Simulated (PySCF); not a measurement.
**One shape, several levels: InH2Cl (SMILES [H][In]([H])[Cl])**

We compute a comparison of 6 runs (M06-2X/STO-3G, PBE/STO-3G, SVWN5/STO-3G, r2SCAN/STO-3G, MP2/STO-3G, QCISD(T)/STO-3G) of InH2Cl. Input form: a Python script.

The calculation is run with PySCF 2.14.0.

6 further runs of the same task are left out: 6 set aside as unsound or not needed.

### 1 The structure to begin with

InH2Cl has 4 atoms, charge 0, and is taken as a singlet. As SMILES, `[H][In]([H])[Cl]`. The In1–H3 distance was set to 2.569 Å, away from the relaxed value. At this shape a bond of the SMILES string is far longer than usual.

Bond lengths: In1–Cl4 2.278 Å, In1–H2 1.713 Å. Angles: H2–In1–Cl4 120.3°.

### 2 The energy at M06-2X/STO-3G (run 1)

input.py reads:

```python
from pyscf import gto, dft

system = gto.M(
    atom='''
In   0.482872  -0.632496   0.009380
H    2.195672  -0.648966   0.021120
H   -0.755080   1.618480  -0.019870
Cl  -0.685478  -2.588066   0.018620
''',
    max_memory=1860,
    verbose=4,
    basis='sto-3g',
    spin=0,
)

ks = dft.RKS(system, xc='m06-2x')
ks.conv_tol = 1e-10
ks.grids.level = 5
ks.kernel()
if not ks.converged:
    ks = ks.newton().run(ks.mo_coeff, ks.mo_occ)

e_tot = ks.e_tot
print('Final energy', e_tot)
```

Run with:

```bash
$ OMP_NUM_THREADS=1 python input.py
```

What it wrote:

```text
PySCF version 2.14.0

[INPUT] num. atoms = 4
[INPUT] num. electrons = 68
[INPUT] charge = 0
[INPUT] spin (= nelec alpha-beta = 2S) = 0
[INPUT] symmetry False subgroup None
[INPUT] Mole.unit = angstrom
[INPUT] Symbol           X                Y                Z      unit          X                Y                Z       unit  Magmom
[INPUT]  1 In     0.482872000000  -0.632496000000   0.009380000000 AA    0.912495833221  -1.195244214883   0.017725631048 Bohr   0.0
[INPUT]  2 H      2.195672000000  -0.648966000000   0.021120000000 AA    4.149218739376  -1.226368004154   0.039911015751 Bohr   0.0
[INPUT]  3 H     -0.755080000000   1.618480000000  -0.019870000000 AA   -1.426894402137   3.058483938086  -0.037548858095 Bohr   0.0
[INPUT]  4 Cl    -0.685478000000  -2.588066000000   0.018620000000 AA   -1.295365684415  -4.890735932299   0.035186700439 Bohr   0.0

nuclear repulsion = 223.604628251612
number of shells = 18
number of NR pGTOs = 114
number of NR cGTOs = 38
basis = sto-3g
ecp = {}

******** <class 'pyscf.dft.rks.RKS'> ********
method = RKS
initial guess = minao
damping factor = 0
level_shift factor = 0
DIIS = <class 'pyscf.scf.diis.CDIIS'>
diis_start_cycle = 1
diis_space = 8
diis_damp = 0
SCF conv_tol = 1e-10
SCF conv_tol_grad = None
SCF max_cycles = 50
direct_scf = True
direct_scf_tol = 1e-13
XC library pyscf.dft.libxc version 7.0.0
    S. Lehtola, C. Steigemann, M. J.T. Oliveira, and M. A.L. Marques.,  SoftwareX 7, 1–5 (2018)
XC functionals = m06-2x
    Y. Zhao and D. G. Truhlar.,  Theor. Chem. Acc. 120, 215 (2008)
    Y. Zhao and D. G. Truhlar.,  Theor. Chem. Acc. 120, 215 (2008)
radial grids:
    Treutler-Ahlrichs [JCP 102, 346 (1995); DOI:10.1063/1.469408] (M4) radial grids

becke partition: Becke, JCP 88, 2547 (1988); DOI:10.1063/1.454033
pruning grids: <function nwchem_prune>
grids dens level: 5
symmetrized grids: False
atomic radii adjust function: <function treutler_atomic_radii_adjust>
small_rho_cutoff = 0
Set gradient conv threshold to 1e-05
Initial guess from minao.
tot grids = 137456
init E= -6125.82509560717
  HOMO = -0.497482981510441  LUMO = -0.337129665597385  gap/eV = 4.36344
cycle= 1 E= -6141.2640129451  delta_E= -15.4  |g|= 0.408  |ddm|= 2.23
  HOMO = -0.192210986392014  LUMO = 0.0484815170953076  gap/eV = 6.54958
cycle= 2 E= -6141.32293790495  delta_E= -0.0589  |g|= 0.245  |ddm|= 1.83
  HOMO = -0.183791801151394  LUMO = 0.0638710982542119  gap/eV = 6.73925
cycle= 3 E= -6141.38002510625  delta_E= -0.0571  |g|= 0.0512  |ddm|= 0.903
  HOMO = -0.201720778818186  LUMO = 0.0704161024376289  gap/eV = 7.40522
cycle= 4 E= -6141.38217135123  delta_E= -0.00215  |g|= 0.00489  |ddm|= 0.144
  HOMO = -0.204674417905436  LUMO = 0.0705031641820868  gap/eV = 7.48796
cycle= 5 E= -6141.38219553224  delta_E= -2.42e-05  |g|= 0.00117  |ddm|= 0.0205
  HOMO = -0.204668426548054  LUMO = 0.0705534535782311  gap/eV = 7.48917
cycle= 6 E= -6141.3821968229  delta_E= -1.29e-06  |g|= 0.000275  |ddm|= 0.00467
  HOMO = -0.204536289327754  LUMO = 0.070494651080049  gap/eV = 7.48397
cycle= 7 E= -6141.38219689913  delta_E= -7.62e-08  |g|= 4.38e-05  |ddm|= 0.00115
  HOMO = -0.204539509383644  LUMO = 0.0705057104832894  gap/eV = 7.48436
cycle= 8 E= -6141.38219690046  delta_E= -1.34e-09  |g|= 1.57e-05  |ddm|= 0.00014
  HOMO = -0.204548731070734  LUMO = 0.0705071416688979  gap/eV = 7.48465
cycle= 9 E= -6141.38219690066  delta_E= -2.02e-10  |g|= 8.11e-07  |ddm|= 4.76e-05
  HOMO = -0.20454858561983  LUMO = 0.0705071593156655  gap/eV = 7.48465
cycle= 10 E= -6141.38219690067  delta_E= -3.64e-12  |g|= 1.62e-07  |ddm|= 3.98e-06
  HOMO = -0.204548523302175  LUMO = 0.070507116358689  gap/eV = 7.48465
Extra cycle  E= -6141.38219690067  delta_E=    0  |g|= 1.16e-07  |ddm|= 7.56e-07
converged SCF energy = -6141.38219690067
Final energy -6141.382196900668
```

It took 7.5 s on 1 thread of Intel Xeon Platinum 8375C at 2.90GHz (Ice Lake), shared host; peak memory 0.28 GiB.

### 3 The energy at PBE/STO-3G (run 2)

start.xyz reads:

```xyz
4
ClH2In
In     0.482872    -0.632496     0.009380
H      2.195672    -0.648966     0.021120
H     -0.755080     1.618480    -0.019870
Cl    -0.685478    -2.588066     0.018620
```

input.py reads:

```python
from pyscf import gto, dft

system = gto.Mole()
system.atom = 'start.xyz'
system.charge = 0
system.max_memory = 1860
system.spin = 0
system.basis = 'sto-3g'
system.verbose = 3
system.build()

calc0 = dft.RKS(system)
calc0.xc = 'pbe'
calc0.conv_tol = 1e-10
calc0.grids.level = 5
calc0.kernel()
if not calc0.converged:
    calc0 = calc0.newton().run(calc0.mo_coeff, calc0.mo_occ)

etot = calc0.e_tot
print('E(%s) = %.9f' % ('PBE', etot))
```

Run with:

```bash
$ OMP_NUM_THREADS=1 python input.py
```

What it wrote:

```text
converged SCF energy = -6140.38871483377
E(PBE) = -6140.388714834
```

It took 5.1 s on 1 thread of Intel Xeon Platinum 8375C at 2.90GHz (Ice Lake), shared host; peak memory 0.27 GiB.

Runs 3 to 5 aren't shown in full; the table further down has their settings and results.

### 4 A single-point energy at QCISD(T)/STO-3G (run 6)

input.py reads:

```python
from pyscf import gto, scf, cc

mol = gto.M(
    atom=[
    ('In', (0.482872, -0.632496, 0.009380)),
    ('H', (2.195672, -0.648966, 0.021120)),
    ('H', (-0.755080, 1.618480, -0.019870)),
    ('Cl', (-0.685478, -2.588066, 0.018620)),
],
    verbose=4,
    max_memory=1860,
    basis='sto-3g',
    spin=0,
)

myscf = scf.RHF(mol)
myscf.conv_tol = 1e-10
myscf.kernel()
if not myscf.converged:
    myscf = myscf.newton().run(myscf.mo_coeff, myscf.mo_occ)

mycc = cc.QCISD(myscf, frozen=23)
mycc.kernel()
e_t = mycc.qcisd_t()
e_final = mycc.e_tot + e_t
print('E = %.10f Eh' % e_final)
```

Run with:

```bash
$ OMP_NUM_THREADS=1 python input.py
```

What it wrote:

```text
PySCF version 2.14.0

[INPUT] num. atoms = 4
[INPUT] num. electrons = 68
[INPUT] charge = 0
[INPUT] spin (= nelec alpha-beta = 2S) = 0
[INPUT] symmetry False subgroup None
[INPUT] Mole.unit = angstrom
[INPUT] Symbol           X                Y                Z      unit          X                Y                Z       unit  Magmom
[INPUT]  1 In     0.482872000000  -0.632496000000   0.009380000000 AA    0.912495833221  -1.195244214883   0.017725631048 Bohr   0.0
[INPUT]  2 H      2.195672000000  -0.648966000000   0.021120000000 AA    4.149218739376  -1.226368004154   0.039911015751 Bohr   0.0
[INPUT]  3 H     -0.755080000000   1.618480000000  -0.019870000000 AA   -1.426894402137   3.058483938086  -0.037548858095 Bohr   0.0
[INPUT]  4 Cl    -0.685478000000  -2.588066000000   0.018620000000 AA   -1.295365684415  -4.890735932299   0.035186700439 Bohr   0.0

nuclear repulsion = 223.604628251612
number of shells = 18
number of NR pGTOs = 114
number of NR cGTOs = 38
basis = sto-3g
ecp = {}

[... 35 lines left out ...]
converged SCF energy = -6138.55745218605
[... 11 lines left out ...]
Init t2, MP2 energy = -6138.60646616756  E_corr(MP2) -0.0490139815056354
[... 12 lines left out ...]
QCISD converged
[... 2 lines left out ...]
E = -6138.6410118942 Eh
```

Wall time 0.8 s (1 thread of Intel Xeon Platinum 8375C at 2.90GHz (Ice Lake), shared host); peak memory 0.1 GiB.

### 5 Overview of the runs

| run | level | integration grid | frozen core orbitals | energy (Eh) | dipole moment (D) of the reference | HOMO energy (eV) | LUMO energy (eV) | wall time |
| --- | --- | --- | --- | --- | --- | --- | --- | --- |
| 1 | M06-2X/STO-3G | 5 | – | -6141.382197 | 2.15 | -5.57 | 1.92 | 7.5 s |
| 2 | PBE/STO-3G | 5 | – | -6140.388715 | 1.80 | -3.27 | 0.32 | 5.1 s |
| 3 | SVWN5/STO-3G | 5 | – | -6134.024351 | 1.88 | -3.22 | 0.14 | 3 s |
| 4 | r2SCAN/STO-3G | 5 | – | -6141.372511 | 1.88 | -3.55 | 0.61 | 11 s |
| 5 | MP2/STO-3G | – | 23 | -6138.606466 | 2.41 | -6.73 | 4.97 | 0.76 s |
| 6 | QCISD(T)/STO-3G | – | 23 | -6138.641012 | 2.41 | -6.73 | 4.97 | 0.8 s |

### 6 Summary of results

| quantity | value |
| --- | --- |
| run 6: total energy | -6138.64101 Eh |
| run 6: dipole moment (Hartree–Fock density) | 2.41 D |
| run 6: HOMO energy (Hartree–Fock orbitals) | -6.73 eV |
| run 6: LUMO energy (Hartree–Fock orbitals) | 4.97 eV |
| run 6: HOMO–LUMO gap (Hartree–Fock orbitals) | 11.70 eV |
| run 6: correlation energy (23 core orbitals frozen) | -83.6 mEh |
| run 6: (T) correction | -1.48 mEh |
| run 6: T1 diagnostic | 0.011 |

In words: Over runs 1, 2, 3, 4 the dipole moment (its size) runs from 1.80 D (PBE/STO-3G) to 2.15 D (M06-2X/STO-3G). Over runs 1, 2, 3, 4 the HOMO–LUMO gap runs from 3.37 eV (SVWN5/STO-3G) to 7.48 eV (M06-2X/STO-3G). Totals of different functionals can't be ranked against each other. In runs 1, 2, 3, 4, 5, 6 the basis is minimal, so the values are rough. In runs 1, 2, 3, 4, 5, 6 relativity is left out where basis or elements ask for it. All runs together took 28 s, the longest 11 s.
